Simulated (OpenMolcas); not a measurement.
# Au⁴⁺ among point charges: CASSCF and CASPT2 levels and susceptibility, part 2 of 2

How does a field of 4 point charges split the states of Au⁴⁺, and what χT follows?

OpenMolcas 26.06; ANO-RCC-VDZP, DKH2, active space 7 electrons in 5 orbitals (5d), orbitals: per spin and parity. Surroundings: 4 point charges of -0.65 e arranged as a tetrahedron (Td), 1.87 Å from the ion. Earlier steps stand in the parts before.

### 6 CASPT2: IPEA 0.25, imaginary shift 0.1 (closed shells correlated: 4f 5s 5p)

a.inp

```
>>> COPY JOB001 $Project.JobIph
&CASPT2
Multistate=10 1 2 3 4 5 6 7 8 9 10
NoMult
Frozen=23
IPEA=0.25
Imaginary=0.1
MaxIter=60
WThr=0.0 0.3 0.05
PrWF=0.5
NoMix
>>> COPY JOB002 $Project.JobIph
&CASPT2
Multistate=40 1 2 3 4 5 6 7 8 9 10 11 12 13 14 15 16 17 18 19 20 21 22
23 24 25 26 27 28 29 30 31 32 33 34 35 36 37 38 39 40
NoMult
Frozen=23
IPEA=0.25
Imaginary=0.1
MaxIter=60
WThr=0.0 0.3 0.05
PrWF=0.5
NoMix
```

The program printed:

```text
Orbital specifications:
      -----------------------

      Symmetry species                           1
                                                 a
      Frozen orbitals                           23
      Inactive orbitals                         11
      Active orbitals                            5
      Secondary orbitals                        20
      Deleted orbitals                           0
      Number of basis functions                 59
Type of calculation                        SS-CASPT2
      Fock operator                              state-specific
      IPEA shift                                 0.25
      Real shift                                 0.00
      Imaginary shift                            0.10
      The input orbitals will be transformed to quasi-canonical
Reference energy:      -18992.7971855354
      E2 (Non-variational):      -0.2465636190
      Shift correction:          -0.0000990482
      E2 (Variational):          -0.2466626672
      Total energy:          -18993.0438482027
      Residual norm:              0.0000003959
      Reference weight:           0.95560
      Contributions to the CASPT2 correlation energy
      Active & Virtual Only:         -0.0902446204
      One Inactive Excited:          -0.0999787368
      Two Inactive Excited:          -0.0563402618
Reference energy:      -18992.7902360340
      E2 (Non-variational):      -0.2482028220
      Shift correction:          -0.0001045664
      E2 (Variational):          -0.2483073884
      Total energy:          -18993.0385434224
      Residual norm:              0.0000003680
      Reference weight:           0.95472
      Contributions to the CASPT2 correlation energy
      Active & Virtual Only:         -0.0913779517
      One Inactive Excited:          -0.1002811973
      Two Inactive Excited:          -0.0565436730
::    CASPT2 Root  1     Total energy: -18993.04384820
::    CASPT2 Root  2     Total energy: -18993.03854342
::    CASPT2 Root  3     Total energy: -18993.03836303
::    CASPT2 Root  4     Total energy: -18993.03827619
::    CASPT2 Root  5     Total energy: -18993.03108720
::    CASPT2 Root  6     Total energy: -18993.03126490
::    CASPT2 Root  7     Total energy: -18993.03156784
::    CASPT2 Root  8     Total energy: -18992.97779350
::    CASPT2 Root  9     Total energy: -18992.97769371
::    CASPT2 Root 10     Total energy: -18992.97769159
Orbital specifications:
      -----------------------

      Symmetry species                           1
                                                 a
      Frozen orbitals                           23
      Inactive orbitals                         11
      Active orbitals                            5
      Secondary orbitals                        20
      Deleted orbitals                           0
      Number of basis functions                 59
Type of calculation                        SS-CASPT2
      Fock operator                              state-specific
      IPEA shift                                 0.25
      Real shift                                 0.00
      Imaginary shift                            0.10
      The input orbitals will be transformed to quasi-canonical
Reference energy:      -18992.7193993491
      E2 (Non-variational):      -0.2525932257
      Shift correction:          -0.0001078024
      E2 (Variational):          -0.2527010280
      Total energy:          -18992.9721003772
      Residual norm:              0.0000002155
      Reference weight:           0.95379
      Contributions to the CASPT2 correlation energy
      Active & Virtual Only:         -0.0932235399
      One Inactive Excited:          -0.1014086370
      Two Inactive Excited:          -0.0579610487
Reference energy:      -18992.7193993491
      E2 (Non-variational):      -0.2528850238
      Shift correction:          -0.0001097224
      E2 (Variational):          -0.2529947462
      Total energy:          -18992.9723940953
      Residual norm:              0.0000002164
      Reference weight:           0.95360
      Contributions to the CASPT2 correlation energy
      Active & Virtual Only:         -0.0932951000
      One Inactive Excited:          -0.1016322420
      Two Inactive Excited:          -0.0579576818
::    CASPT2 Root  1     Total energy: -18992.97210038
::    CASPT2 Root  2     Total energy: -18992.97239410
::    CASPT2 Root  3     Total energy: -18992.97177192
::    CASPT2 Root  4     Total energy: -18992.97160474
::    CASPT2 Root  5     Total energy: -18992.97160129
::    CASPT2 Root  6     Total energy: -18992.97157914
::    CASPT2 Root  7     Total energy: -18992.96909213
::    CASPT2 Root  8     Total energy: -18992.96909404
::    CASPT2 Root  9     Total energy: -18992.96908882
::    CASPT2 Root 10     Total energy: -18992.95310198
::    CASPT2 Root 11     Total energy: -18992.95340640
::    CASPT2 Root 12     Total energy: -18992.95340658
::    CASPT2 Root 13     Total energy: -18992.94894847
::    CASPT2 Root 14     Total energy: -18992.94895891
::    CASPT2 Root 15     Total energy: -18992.94897124
::    CASPT2 Root 16     Total energy: -18992.94571957
::    CASPT2 Root 17     Total energy: -18992.94604819
::    CASPT2 Root 18     Total energy: -18992.94766602
::    CASPT2 Root 19     Total energy: -18992.94753246
::    CASPT2 Root 20     Total energy: -18992.94793812
::    CASPT2 Root 21     Total energy: -18992.94458017
::    CASPT2 Root 22     Total energy: -18992.94460927
::    CASPT2 Root 23     Total energy: -18992.94457864
::    CASPT2 Root 24     Total energy: -18992.94285485
::    CASPT2 Root 25     Total energy: -18992.94291385
::    CASPT2 Root 26     Total energy: -18992.94262504
::    CASPT2 Root 27     Total energy: -18992.93871660
::    CASPT2 Root 28     Total energy: -18992.93894347
::    CASPT2 Root 29     Total energy: -18992.89189292
::    CASPT2 Root 30     Total energy: -18992.89061369
```

This run: 9.2 s of run time, 1 thread, shared host.

SS-CASPT2: lowest energy less the reference's lowest, -0.2467 hartree; reference weights 0.950 to 0.956.

Spin-free states, with their symmetry labels:

```
state  degeneracy  E (cm-1)  free-ion L (%)
  4A2           1         0         F (100)
  4T2           3      1197         F (100)
  4T1           3      2753         F (100)
  4T1           3     14512         P (100)
   2E           2     15715          G (92)
  2T1           3     15844          G (94)
  2A1           1     15861         G (100)
  2T2           3     16407          G (99)
  2T1           3     19872          H (60)
  2T2           3     20826          H (92)
  2T1           3     21099          H (57)
   2E           2     21501          H (84)
  2T1           3     21785          H (78)
  2T2           3     22178          D (91)
   2E           2     23049          D (84)
  2A2           1     33350         F (100)
  2T2           3     33632         F (100)
  2T1           3     33951         F (100)
   2E           2     52429         D (100)
  2T2           3     52677         D (100)
```

With spin-orbit coupling:

```json
{"E (cm-1)": "0", "Degeneracy": "4", "Label": "Γ8", "2S+1": "4", "g": ""}
{"E (cm-1)": "700", "Degeneracy": "4", "Label": "Γ8", "2S+1": "4", "g": ""}
{"E (cm-1)": "1060", "Degeneracy": "2", "Label": "Γ6", "2S+1": "4", "g": "4.62 4.62 4.62"}
{"E (cm-1)": "12550", "Degeneracy": "4", "Label": "Γ8", "2S+1": "4", "g": ""}
{"E (cm-1)": "13230", "Degeneracy": "2", "Label": "Γ6", "2S+1": "4", "g": "2.77 2.77 2.77"}
{"E (cm-1)": "13370", "Degeneracy": "2", "Label": "Γ7", "2S+1": "4", "g": "3.56 3.56 3.56"}
{"E (cm-1)": "13830", "Degeneracy": "4", "Label": "Γ8", "2S+1": "4", "g": ""}
{"E (cm-1)": "14290", "Degeneracy": "2", "Label": "Γ7", "2S+1": "4", "g": "1.78 1.78 1.78"}
{"E (cm-1)": "14380", "Degeneracy": "4", "Label": "Γ8", "2S+1": "4", "g": ""}
{"E (cm-1)": "21700", "Degeneracy": "4", "Label": "Γ8", "2S+1": "4", "g": ""}
{"E (cm-1)": "22750", "Degeneracy": "4", "Label": "Γ8", "2S+1": "4", "g": ""}
{"E (cm-1)": "23030", "Degeneracy": "2", "Label": "Γ6", "2S+1": "2", "g": "3.96 3.96 3.96"}
{"E (cm-1)": "23340", "Degeneracy": "4", "Label": "Γ8", "2S+1": "2", "g": ""}
{"E (cm-1)": "23540", "Degeneracy": "2", "Label": "Γ7", "2S+1": "4", "g": "2.45 2.45 2.45"}
{"E (cm-1)": "24060", "Degeneracy": "4", "Label": "Γ8", "2S+1": "2", "g": ""}
{"E (cm-1)": "27200", "Degeneracy": "2", "Label": "Γ6", "2S+1": "4", "g": "1.98 1.98 1.98"}
{"E (cm-1)": "30400", "Degeneracy": "4", "Label": "Γ8", "2S+1": "2", "g": ""}
{"E (cm-1)": "30880", "Degeneracy": "2", "Label": "Γ7", "2S+1": "2", "g": "3.95 3.95 3.95"}
{"E (cm-1)": "31160", "Degeneracy": "2", "Label": "Γ6", "2S+1": "2", "g": "3.79 3.79 3.79"}
{"E (cm-1)": "31320", "Degeneracy": "4", "Label": "Γ8", "2S+1": "2", "g": ""}
{"E (cm-1)": "32460", "Degeneracy": "4", "Label": "Γ8", "2S+1": "2", "g": ""}
{"E (cm-1)": "32490", "Degeneracy": "2", "Label": "Γ7", "2S+1": "2", "g": "2.72 2.72 2.72"}
{"E (cm-1)": "32580", "Degeneracy": "2", "Label": "Γ6", "2S+1": "2", "g": "2.30 2.30 2.30"}
{"E (cm-1)": "37880", "Degeneracy": "4", "Label": "Γ8", "2S+1": "4", "g": ""}
```

Powder χT (cm³ K/mol): 3.84 at 2 K, 3.85 at 5 K, 3.86 at 10 K, 3.89 at 20 K, 3.97 at 50 K, 4.10 at 100 K, 4.23 at 150 K, 4.36 at 200 K, 4.47 at 250 K, 4.57 at 300 K.

### 7 The methods side by side

A. CASSCF
B. SS-CASPT2, IPEA 0.25, imaginary shift 0.1 (closed shells correlated: 4f 5s 5p)

| method | ground state | first state of that spin (cm-1) | first gap with spin-orbit (cm-1) | χT at 300 K |
| --- | --- | --- | --- | --- |
| A | 4A2 | 4T2 1525 | 722.1 | 4.59 |
| B | 4A2 | 4T2 1197 | 695.9 | 4.57 |

### 8 Results

What follows sums up all 2 parts.

| quantity | value |
| --- | --- |
| method | SS-CASPT2, IPEA 0.25, imaginary shift 0.1 (closed shells correlated: 4f 5s 5p) |
| spin-free ground state | 4A2, 1-fold in its orbital part |
| first state of the same spin within the active space | 4T2 at 1200 cm⁻¹ |
| lowest level | 4-fold Γ8 |
| next level | 695.9 cm⁻¹ |
| χT at 300 K | 4.57 cm³ K/mol |
| effective moment at 300 K | 6.05 μB |

Cost by method:

```
                                                 method  time of its own steps  time with the reference
                                              A. CASSCF                  9.8 s                    9.8 s
B. SS-CASPT2, IPEA 0.25, imaginary shift 0.1, +4f 5s 5p                  9.2 s                     19 s
```

Times are of one thread on a shared host.

In words: The spin-free ground state (4A2) comes to 100 % from free-ion F terms and keeps the highest spin of the shell. χT at 300 K is 4.57, against 1.88 cm³ K/mol for the spin alone, so orbital moment adds to it. CASPT2 does not keep the components of a term degenerate, and the means are used. The field of point charges can differ much from that of real complexes. This is an electrostatic model: the charges have no orbitals.

Timing: of two timed runs behind this, the shorter needed 9.2 s of wall time and the longer 9.8 s, on one thread (processor not recorded). Launch command: `OMP_NUM_THREADS=1 MOLCAS_MEM=1689 MOLCAS_PROJECT=a pymolcas a.inp > a.log`.
